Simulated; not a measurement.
**NaAsH (quartet): PBE, r2SCAN, PBE0, B3LYP, BHLYP, CAM-B3LYP over vertical spin and charge gaps and displaced geometries, cc-pVTZ**

Aim: run NaAsH (quartet) with these functionals over vertical spin and charge gaps and displaced geometries, and hold them against the top wave-function level at the same points.

Method: cc-pVTZ, all electrons in the functionals; program: unnamed code, Gaussian basis.

To be run: PBE, r2SCAN, PBE0, B3LYP, BHLYP, CAM-B3LYP, at charge 0, quartet; charge 0, doublet; charge 0, sextet; charge 1, triplet; charge 1, quintet; displaced geometry v1; displaced geometry v2 (not every functional at every point).

32 further runs of the same task are left out: 14 for a known fault of the program, 3 that didn't finish, 15 set aside as unsound or not needed.

**1. The geometry**

The geometry is a PBE0/def2-TZVP stationary point (not a proven minimum). No spin-orbit coupling is included. The filled d shell of As may be among the frozen orbitals whatever the setting's name suggests; the logs give the count.

3 atoms, charge 0, spin multiplicity 4.

Atoms are counted from 1 here; the program's logs count them from 0.

Bond lengths: As1–H3 1.537 Å.

Coordinates:

```
As    0.0000    0.0000    0.7770
Na    0.0000    0.0000   -3.0915
H     0.0000    0.0000    2.3144
```

No dispersion term is added. B3LYP takes the VWN-RPA correlation.

The geometry shown and the zero of energy belong to the point charge 0, quartet. The yardstick, UCCSDT(Q), and other wave-function levels (R restricted, U unrestricted, valence and pair active spaces) come from earlier runs.

**2. PBE, charge 0, quartet**

Contents of in.yaml:

```yaml
crystal:
  periodic: [false, false, false]
  atoms:
    - {symbol: As, position_ang: [0.000000, 0.000000, 0.777033]}
    - {symbol: Na, position_ang: [0.000000, 0.000000, -3.091467]}
    - {symbol: H, position_ang: [0.000000, 0.000000, 2.314433]}
basis:
  gaussian: {orbitals: cc-pVTZ}
magnetization: {spin_polarized: true, initial_magnetization: 3}
hamiltonian: {xc: {name: PBE}}
output: {orbitals: {seedname: orbitals}}
```

The run is started by

```
> dft run in.yaml --threads 1 --pin off --events-out ev --progress --plain --max-ram 2393MiB
```

Standard output, cut to the lines that bear on the results:

```text
Functional definition: PBE
  name "PBE"
  cite "Perdew, Burke & Ernzerhof, Phys. Rev. Lett. 77, 3865 (1996) doi:10.1103/PhysRevLett.77.3865"
  parent pbe
[...]
695 factors; their error is unknown
[...]
mean field -65260.73695603 eV, -2398.2878478177 hartree, gradient 5.2e-6 eV, S^2 3.753838; 0 other end points of the search recorded, 0 dependent functions left out
reference -65260.73700615 eV, -2398.2878496597 hartree; 24, 21 occupied and 67, 70 virtual orbitals, 695 factors
Total energy: -65260.73700615 eV, -2398.2878496597 hartree
```

Run time: 4 s. Hardware: 1 thread of Arm Neoverse V2, shared host.

From the report: ⟨S²⟩ of the determinant 3.754 (pure quartet: 3.75).

**3. PBE, charge 0, doublet**

in.yaml: that of step 2 with these lines changed.

```diff
@@ -8,3 +8,3 @@
   gaussian: {orbitals: cc-pVTZ}
-magnetization: {spin_polarized: true, initial_magnetization: 3}
+magnetization: {spin_polarized: true, initial_magnetization: 1}
 hamiltonian: {xc: {name: PBE}}
```

Same command.

Standard output, cut to the lines that bear on the results:

```text
Functional definition: PBE
  name "PBE"
  cite "Perdew, Burke & Ernzerhof, Phys. Rev. Lett. 77, 3865 (1996) doi:10.1103/PhysRevLett.77.3865"
  parent pbe
[...]
695 factors; their error is unknown
[...]
mean field -65260.90659079 eV, -2398.2940817804 hartree, gradient 1.2e-5 eV, S^2 1.422062; 20 other end points of the search recorded, 0 dependent functions left out
reference -65260.90664107 eV, -2398.2940836279 hartree; 23, 22 occupied and 68, 69 virtual orbitals, 695 factors
Total energy: -65260.90664107 eV, -2398.2940836279 hartree
```

It took 42 s on 1 thread of Arm Neoverse V2, shared host.

From the report: ⟨S²⟩ of the determinant 1.422 (pure doublet: 0.75). The determinant is far from a pure spin state, so its energy mixes those of several spin states (harmless only where they are near-degenerate, as at dissociation).

From charge 0, quartet: -16.4 kJ/mol.

**4. PBE, charge 0, sextet**

in.yaml: that of step 3 with these lines changed.

```diff
@@ -8,3 +8,3 @@
   gaussian: {orbitals: cc-pVTZ}
-magnetization: {spin_polarized: true, initial_magnetization: 1}
+magnetization: {spin_polarized: true, initial_magnetization: 5}
 hamiltonian: {xc: {name: PBE}}
```

Launched as before.

Standard output, cut to the lines that bear on the results:

```text
Functional definition: PBE
  name "PBE"
  cite "Perdew, Burke & Ernzerhof, Phys. Rev. Lett. 77, 3865 (1996) doi:10.1103/PhysRevLett.77.3865"
  parent pbe
[...]
695 factors; their error is unknown
[...]
mean field -65254.31143557 eV, -2398.0517142963 hartree, gradient 2.0e-5 eV, S^2 8.751424; 4 other end points of the search recorded, 0 dependent functions left out
reference -65254.31149670 eV, -2398.0517165426 hartree; 25, 20 occupied and 66, 71 virtual orbitals, 695 factors
Total energy: -65254.31149670 eV, -2398.0517165426 hartree
```

Wall time 8.5 s (1 thread of Arm Neoverse V2, shared host).

From the report: ⟨S²⟩ of the determinant 8.751 (pure sextet: 8.75).

From charge 0, quartet: +620.0 kJ/mol.

**5. PBE, charge 1, triplet**

in.yaml: that of step 4 with these lines changed.

```diff
@@ -8,3 +8,4 @@
   gaussian: {orbitals: cc-pVTZ}
-magnetization: {spin_polarized: true, initial_magnetization: 5}
+total_charge: 1
+magnetization: {spin_polarized: true, initial_magnetization: 2}
 hamiltonian: {xc: {name: PBE}}
```

Launched as before.

Standard output, cut to the lines that bear on the results:

```text
Functional definition: PBE
  name "PBE"
  cite "Perdew, Burke & Ernzerhof, Phys. Rev. Lett. 77, 3865 (1996) doi:10.1103/PhysRevLett.77.3865"
  parent pbe
[...]
695 factors; their error is unknown
[...]
mean field -65255.54061579 eV, -2398.0968858363 hartree, gradient 6.7e-5 eV, S^2 2.005029; 0 other end points of the search recorded, 0 dependent functions left out
reference -65255.54066681 eV, -2398.0968877111 hartree; 23, 21 occupied and 68, 70 virtual orbitals, 695 factors
Total energy: -65255.54066681 eV, -2398.0968877111 hartree
```

Wall time 2.8 s (1 thread of Arm Neoverse V2, shared host).

From the report: ⟨S²⟩ of the determinant 2.005 (pure triplet: 2.00).

From charge 0, quartet: +501.4 kJ/mol.

**6. PBE, charge 1, quintet**

in.yaml: that of step 5 with these lines changed.

```diff
@@ -9,3 +9,3 @@
 total_charge: 1
-magnetization: {spin_polarized: true, initial_magnetization: 2}
+magnetization: {spin_polarized: true, initial_magnetization: 4}
 hamiltonian: {xc: {name: PBE}}
```

Same command.

Standard output, cut to the lines that bear on the results:

```text
Functional definition: PBE
  name "PBE"
  cite "Perdew, Burke & Ernzerhof, Phys. Rev. Lett. 77, 3865 (1996) doi:10.1103/PhysRevLett.77.3865"
  parent pbe
[...]
695 factors; their error is unknown
[...]
mean field -65250.29169653 eV, -2397.9039916113 hartree, gradient 2.4e-6 eV, S^2 6.001717; 0 other end points of the search recorded, 0 dependent functions left out
reference -65250.29174925 eV, -2397.9039935488 hartree; 24, 20 occupied and 67, 71 virtual orbitals, 695 factors
Total energy: -65250.29174925 eV, -2397.9039935488 hartree
```

It took 3.5 s on 1 thread of Arm Neoverse V2, shared host.

From the report: ⟨S²⟩ of the determinant 6.002 (pure quintet: 6.00).

From charge 0, quartet: +1007.8 kJ/mol.

**7. PBE, displaced geometry v1**

Contents of in.yaml:

```yaml
crystal:
  periodic: [false, false, false]
  atoms:
    - {symbol: As, position_ang: [-0.015433, -0.009008, 0.798673]}
    - {symbol: Na, position_ang: [-0.016266, -0.025151, -3.080980]}
    - {symbol: H, position_ang: [0.031698, 0.034159, 2.282307]}
basis:
  gaussian: {orbitals: cc-pVTZ}
magnetization: {spin_polarized: true, initial_magnetization: 3}
hamiltonian: {xc: {name: PBE}}
output: {orbitals: {seedname: orbitals}}
```

Same command.

Standard output, cut to the lines that bear on the results:

```text
Functional definition: PBE
  name "PBE"
  cite "Perdew, Burke & Ernzerhof, Phys. Rev. Lett. 77, 3865 (1996) doi:10.1103/PhysRevLett.77.3865"
  parent pbe
[...]
695 factors; their error is unknown
[...]
mean field -65260.69727381 eV, -2398.2863895231 hartree, gradient 2.2e-6 eV, S^2 3.753774; 0 other end points of the search recorded, 0 dependent functions left out
reference -65260.69732387 eV, -2398.2863913629 hartree; 24, 21 occupied and 67, 70 virtual orbitals, 695 factors
Total energy: -65260.69732387 eV, -2398.2863913629 hartree
```

Run time: 3.9 s. Hardware: 1 thread of Arm Neoverse V2, shared host.

From the report: ⟨S²⟩ of the determinant 3.754 (pure quartet: 3.75).

From charge 0, quartet: +3.8 kJ/mol.

**8. PBE, displaced geometry v2**

Contents of in.yaml:

```yaml
crystal:
  periodic: [false, false, false]
  atoms:
    - {symbol: As, position_ang: [0.084376, 0.005225, 0.772031]}
    - {symbol: Na, position_ang: [-0.080498, 0.013599, -3.084875]}
    - {symbol: H, position_ang: [-0.003878, -0.018825, 2.312844]}
basis:
  gaussian: {orbitals: cc-pVTZ}
magnetization: {spin_polarized: true, initial_magnetization: 3}
hamiltonian: {xc: {name: PBE}}
output: {orbitals: {seedname: orbitals}}
```

Launched as before.

Standard output, cut to the lines that bear on the results:

```text
Functional definition: PBE
  name "PBE"
  cite "Perdew, Burke & Ernzerhof, Phys. Rev. Lett. 77, 3865 (1996) doi:10.1103/PhysRevLett.77.3865"
  parent pbe
[...]
695 factors; their error is unknown
[...]
mean field -65260.73748778 eV, -2398.2878673594 hartree, gradient 9.4e-6 eV, S^2 3.753848; 0 other end points of the search recorded, 0 dependent functions left out
reference -65260.73753789 eV, -2398.2878692009 hartree; 24, 21 occupied and 67, 70 virtual orbitals, 695 factors
Total energy: -65260.73753789 eV, -2398.2878692009 hartree
```

Wall time 3.9 s (1 thread of Arm Neoverse V2, shared host).

From the report: ⟨S²⟩ of the determinant 3.754 (pure quartet: 3.75).

From charge 0, quartet: -0.1 kJ/mol.

**9. r2SCAN, charge 0, quartet**

Contents of in.yaml:

```yaml
crystal:
  periodic: [false, false, false]
  atoms:
    - {symbol: As, position_ang: [0.000000, 0.000000, 0.777033]}
    - {symbol: Na, position_ang: [0.000000, 0.000000, -3.091467]}
    - {symbol: H, position_ang: [0.000000, 0.000000, 2.314433]}
basis:
  gaussian: {orbitals: cc-pVTZ}
magnetization: {spin_polarized: true, initial_magnetization: 3}
hamiltonian: {xc: {name: r2SCAN}}
```

Same command.

Standard output, cut to the lines that bear on the results:

```text
Functional definition: r2SCAN
  name "r2SCAN"
  cite "Furness, Kaplan, Ning, Perdew & Sun, J. Phys. Chem. Lett. 11, 8208 (2020) doi:10.1021/acs.jpclett.0c02405"
  cite "Furness, Kaplan, Ning, Perdew & Sun, J. Phys. Chem. Lett. 11, 9248 (2020) doi:10.1021/acs.jpclett.0c03077"
  parent r2scan
[...]
695 factors; their error is unknown
[...]
mean field -65272.03999281 eV, -2398.7032267580 hartree, gradient 2.6e-5 eV, S^2 3.757895; 0 other end points of the search recorded, 0 dependent functions left out
reference -65272.04002108 eV, -2398.7032277971 hartree; 24, 21 occupied and 67, 70 virtual orbitals, 695 factors
Total energy: -65272.04002108 eV, -2398.7032277971 hartree
```

It took 9 s on 1 thread of Arm Neoverse V2, shared host.

From the report: ⟨S²⟩ of the determinant 3.758 (pure quartet: 3.75).

**10. r2SCAN, charge 0, doublet**

in.yaml: that of step 9 with these lines changed.

```diff
@@ -8,3 +8,4 @@
   gaussian: {orbitals: cc-pVTZ}
-magnetization: {spin_polarized: true, initial_magnetization: 3}
+magnetization: {spin_polarized: true, initial_magnetization: 1}
 hamiltonian: {xc: {name: r2SCAN}}
+output: {forces: true}
```

Same command.

Standard output:

```text
Functional definition: r2SCAN
  name "r2SCAN"
  cite "Furness, Kaplan, Ning, Perdew & Sun, J. Phys. Chem. Lett. 11, 8208 (2020) doi:10.1021/acs.jpclett.0c02405"
  cite "Furness, Kaplan, Ning, Perdew & Sun, J. Phys. Chem. Lett. 11, 9248 (2020) doi:10.1021/acs.jpclett.0c03077"
  parent r2scan
  parameter k0 = 0.174
  parameter k1 = 0.065
  parameter a1 = 4.9479
  exchange = r2scan_x(k0 = k0, k1 = k1, a1 = a1)
  correlation = r2scan_c
695 factors; their error is unknown
mean field evaluation 1: about -65269.7557 eV, gradient 1.3e1 eV
mean field evaluation 2: about -65251.7201 eV, gradient 3.4e1 eV
mean field evaluation 4: about -65261.9612 eV, gradient 1.8e1 eV
mean field evaluation 8: about -65271.1969 eV, gradient 8.3e0 eV
mean field evaluation 16: about -65272.1450 eV, gradient 6.7e-2 eV
mean field evaluation 32: about -65271.4104 eV, gradient 3.8e0 eV
mean field evaluation 64: about -65271.0381 eV, gradient 8.8e0 eV
mean field evaluation 96: about -65270.4064 eV, gradient 1.1e1 eV
mean field evaluation 128: about -65272.0554 eV, gradient 1.9e0 eV
mean field -65272.14500081 eV, -2398.7070857308 hartree, gradient 2.6e-5 eV, S^2 1.427343; 16 other end points of the search recorded, 0 dependent functions left out
the calculation of the forces begins
reference -65272.14503771 eV, -2398.7070870869 hartree; 23, 22 occupied and 68, 69 virtual orbitals, 695 factors
WARN: the results are in doubt because the forces break the atoms' symmetry
Total energy: -65272.14503771 eV, -2398.7070870869 hartree
Atom 0 at     0.000000     0.000000     0.777033 Å, force    -0.000000     0.395733    -0.032347 eV/Å
Atom 1 at     0.000000     0.000000    -3.091467 Å, force     0.000000    -0.112544     0.235463 eV/Å
Atom 2 at     0.000000     0.000000     2.314433 Å, force    -0.000000    -0.283189    -0.203115 eV/Å
Dipole moment:     0.000000     0.166741    -0.861134 e Å
In doubt: the forces break the atoms' symmetry
```

It took 77 s on 1 thread of Arm Neoverse V2, shared host.

From the report: ⟨S²⟩ of the determinant 1.427 (pure doublet: 0.75). The determinant is far from a pure spin state, so its energy mixes those of several spin states (harmless only where they are near-degenerate, as at dissociation). Mind the lines of doubt at the end of the log.

From charge 0, quartet: -10.1 kJ/mol.

**11. r2SCAN, charge 0, sextet**

in.yaml: that of step 10 with these lines changed.

```diff
@@ -8,3 +8,3 @@
   gaussian: {orbitals: cc-pVTZ}
-magnetization: {spin_polarized: true, initial_magnetization: 1}
+magnetization: {spin_polarized: true, initial_magnetization: 5}
 hamiltonian: {xc: {name: r2SCAN}}
```

The command is unchanged.

Standard output:

```text
Functional definition: r2SCAN
  name "r2SCAN"
  cite "Furness, Kaplan, Ning, Perdew & Sun, J. Phys. Chem. Lett. 11, 8208 (2020) doi:10.1021/acs.jpclett.0c02405"
  cite "Furness, Kaplan, Ning, Perdew & Sun, J. Phys. Chem. Lett. 11, 9248 (2020) doi:10.1021/acs.jpclett.0c03077"
  parent r2scan
  parameter k0 = 0.174
  parameter k1 = 0.065
  parameter a1 = 4.9479
  exchange = r2scan_x(k0 = k0, k1 = k1, a1 = a1)
  correlation = r2scan_c
695 factors; their error is unknown
mean field evaluation 1: about -65265.4450 eV, gradient 6.7e0 eV
mean field evaluation 2: about -65265.4876 eV, gradient 5.6e0 eV
mean field evaluation 4: about -65265.6716 eV, gradient 3.8e-1 eV
mean field evaluation 8: about -65265.6552 eV, gradient 7.7e-3 eV
mean field evaluation 16: about -65264.1994 eV, gradient 3.8e0 eV
mean field -65265.65519880 eV, -2398.4685899059 hartree, gradient 1.9e-5 eV, S^2 8.752639; 3 other end points of the search recorded, 0 dependent functions left out
the calculation of the forces begins
reference -65265.65523088 eV, -2398.4685910848 hartree; 25, 20 occupied and 66, 71 virtual orbitals, 695 factors
Total energy: -65265.65523088 eV, -2398.4685910848 hartree
Atom 0 at     0.000000     0.000000     0.777033 Å, force     0.000000     0.000000    -6.071464 eV/Å
Atom 1 at     0.000000     0.000000    -3.091467 Å, force    -0.000000    -0.000000    -0.142174 eV/Å
Atom 2 at     0.000000     0.000000     2.314433 Å, force    -0.000000    -0.000000     6.213637 eV/Å
Dipole moment:     0.000000     0.000000     0.824428 e Å
```

It took 17 s on 1 thread of Arm Neoverse V2, shared host.

From the report: ⟨S²⟩ of the determinant 8.753 (pure sextet: 8.75).

From charge 0, quartet: +616.0 kJ/mol.

**12. r2SCAN, charge 1, triplet**

in.yaml: that of step 11 with these lines changed.

```diff
@@ -8,4 +8,4 @@
   gaussian: {orbitals: cc-pVTZ}
-magnetization: {spin_polarized: true, initial_magnetization: 5}
+total_charge: 1
+magnetization: {spin_polarized: true, initial_magnetization: 2}
 hamiltonian: {xc: {name: r2SCAN}}
-output: {forces: true}
```

The command is unchanged.

Standard output, cut to the lines that bear on the results:

```text
Functional definition: r2SCAN
  name "r2SCAN"
  cite "Furness, Kaplan, Ning, Perdew & Sun, J. Phys. Chem. Lett. 11, 8208 (2020) doi:10.1021/acs.jpclett.0c02405"
  cite "Furness, Kaplan, Ning, Perdew & Sun, J. Phys. Chem. Lett. 11, 9248 (2020) doi:10.1021/acs.jpclett.0c03077"
  parent r2scan
[...]
695 factors; their error is unknown
[...]
mean field -65267.03928445 eV, -2398.5194541155 hartree, gradient 6.3e-5 eV, S^2 2.009735; 0 other end points of the search recorded, 0 dependent functions left out
reference -65267.03930056 eV, -2398.5194547076 hartree; 23, 21 occupied and 68, 70 virtual orbitals, 695 factors
Total energy: -65267.03930056 eV, -2398.5194547076 hartree
```

Run time: 7 s. Hardware: 1 thread of Arm Neoverse V2, shared host.

From the report: ⟨S²⟩ of the determinant 2.010 (pure triplet: 2.00).

From charge 0, quartet: +482.5 kJ/mol.

**13. r2SCAN, charge 1, quintet**

in.yaml: that of step 12 with these lines changed.

```diff
@@ -9,3 +9,3 @@
 total_charge: 1
-magnetization: {spin_polarized: true, initial_magnetization: 2}
+magnetization: {spin_polarized: true, initial_magnetization: 4}
 hamiltonian: {xc: {name: r2SCAN}}
```

Launched as before.

Standard output, cut to the lines that bear on the results:

```text
Functional definition: r2SCAN
  name "r2SCAN"
  cite "Furness, Kaplan, Ning, Perdew & Sun, J. Phys. Chem. Lett. 11, 8208 (2020) doi:10.1021/acs.jpclett.0c02405"
  cite "Furness, Kaplan, Ning, Perdew & Sun, J. Phys. Chem. Lett. 11, 9248 (2020) doi:10.1021/acs.jpclett.0c03077"
  parent r2scan
[...]
695 factors; their error is unknown
[...]
mean field -65261.64473240 eV, -2398.3212079842 hartree, gradient 3.2e-5 eV, S^2 6.003359; 0 other end points of the search recorded, 0 dependent functions left out
reference -65261.64475399 eV, -2398.3212087774 hartree; 24, 20 occupied and 67, 71 virtual orbitals, 695 factors
Total energy: -65261.64475399 eV, -2398.3212087774 hartree
```

Run time: 6.5 s. Hardware: 1 thread of Arm Neoverse V2, shared host.

From the report: ⟨S²⟩ of the determinant 6.003 (pure quintet: 6.00).

From charge 0, quartet: +1003.0 kJ/mol.

**14. r2SCAN, displaced geometry v1**

Contents of in.yaml:

```yaml
crystal:
  periodic: [false, false, false]
  atoms:
    - {symbol: As, position_ang: [-0.015433, -0.009008, 0.798673]}
    - {symbol: Na, position_ang: [-0.016266, -0.025151, -3.080980]}
    - {symbol: H, position_ang: [0.031698, 0.034159, 2.282307]}
basis:
  gaussian: {orbitals: cc-pVTZ}
magnetization: {spin_polarized: true, initial_magnetization: 3}
hamiltonian: {xc: {name: r2SCAN}}
```

Same command.

Standard output, cut to the lines that bear on the results:

```text
Functional definition: r2SCAN
  name "r2SCAN"
  cite "Furness, Kaplan, Ning, Perdew & Sun, J. Phys. Chem. Lett. 11, 8208 (2020) doi:10.1021/acs.jpclett.0c02405"
  cite "Furness, Kaplan, Ning, Perdew & Sun, J. Phys. Chem. Lett. 11, 9248 (2020) doi:10.1021/acs.jpclett.0c03077"
  parent r2scan
[...]
695 factors; their error is unknown
[...]
mean field -65272.01662367 eV, -2398.7023679578 hartree, gradient 6.7e-5 eV, S^2 3.757937; 0 other end points of the search recorded, 0 dependent functions left out
reference -65272.01665195 eV, -2398.7023689973 hartree; 24, 21 occupied and 67, 70 virtual orbitals, 695 factors
Total energy: -65272.01665195 eV, -2398.7023689973 hartree
```

Run time: 8.5 s. Hardware: 1 thread of Arm Neoverse V2, shared host.

From the report: ⟨S²⟩ of the determinant 3.758 (pure quartet: 3.75).

From charge 0, quartet: +2.3 kJ/mol.

**15. r2SCAN, displaced geometry v2**

Contents of in.yaml:

```yaml
crystal:
  periodic: [false, false, false]
  atoms:
    - {symbol: As, position_ang: [0.084376, 0.005225, 0.772031]}
    - {symbol: Na, position_ang: [-0.080498, 0.013599, -3.084875]}
    - {symbol: H, position_ang: [-0.003878, -0.018825, 2.312844]}
basis:
  gaussian: {orbitals: cc-pVTZ}
magnetization: {spin_polarized: true, initial_magnetization: 3}
hamiltonian: {xc: {name: r2SCAN}}
```

Launched as before.

Standard output, cut to the lines that bear on the results:

```text
Functional definition: r2SCAN
  name "r2SCAN"
  cite "Furness, Kaplan, Ning, Perdew & Sun, J. Phys. Chem. Lett. 11, 8208 (2020) doi:10.1021/acs.jpclett.0c02405"
  cite "Furness, Kaplan, Ning, Perdew & Sun, J. Phys. Chem. Lett. 11, 9248 (2020) doi:10.1021/acs.jpclett.0c03077"
  parent r2scan
[...]
695 factors; their error is unknown
[...]
mean field -65272.03836103 eV, -2398.7031667912 hartree, gradient 1.6e-5 eV, S^2 3.757894; 0 other end points of the search recorded, 0 dependent functions left out
reference -65272.03838931 eV, -2398.7031678304 hartree; 24, 21 occupied and 67, 70 virtual orbitals, 695 factors
Total energy: -65272.03838931 eV, -2398.7031678304 hartree
```

Wall time 8.5 s (1 thread of Arm Neoverse V2, shared host).

From the report: ⟨S²⟩ of the determinant 3.758 (pure quartet: 3.75).

From charge 0, quartet: +0.2 kJ/mol.

**16. PBE0, charge 0, quartet**

Contents of in.yaml:

```yaml
crystal:
  periodic: [false, false, false]
  atoms:
    - {symbol: As, position_ang: [0.000000, 0.000000, 0.777033]}
    - {symbol: Na, position_ang: [0.000000, 0.000000, -3.091467]}
    - {symbol: H, position_ang: [0.000000, 0.000000, 2.314433]}
basis:
  gaussian: {orbitals: cc-pVTZ}
magnetization: {spin_polarized: true, initial_magnetization: 3}
hamiltonian: {xc: {name: PBE0}}
output: {orbitals: {seedname: orbitals}}
```

The command is unchanged.

Standard output, cut to the lines that bear on the results:

```text
Functional definition: PBE0
  name "PBE0"
  cite "Adamo & Barone, J. Chem. Phys. 110, 6158 (1999) doi:10.1063/1.478522"
  cite "Perdew, Burke & Ernzerhof, Phys. Rev. Lett. 77, 3865 (1996) doi:10.1103/PhysRevLett.77.3865"
  parent pbe
[...]
751 factors; their error is unknown
[...]
mean field -65262.98927357 eV, -2398.3706189608 hartree, gradient 1.6e-5 eV, S^2 3.755705; 0 other end points of the search recorded, 0 dependent functions left out
reference -65262.98931050 eV, -2398.3706203177 hartree; 24, 21 occupied and 67, 70 virtual orbitals, 751 factors
Total energy: -65262.98931050 eV, -2398.3706203177 hartree
```

Wall time 3.9 s (1 thread of Arm Neoverse V2, shared host).

From the report: ⟨S²⟩ of the determinant 3.756 (pure quartet: 3.75).

[end of part 1 of 3]
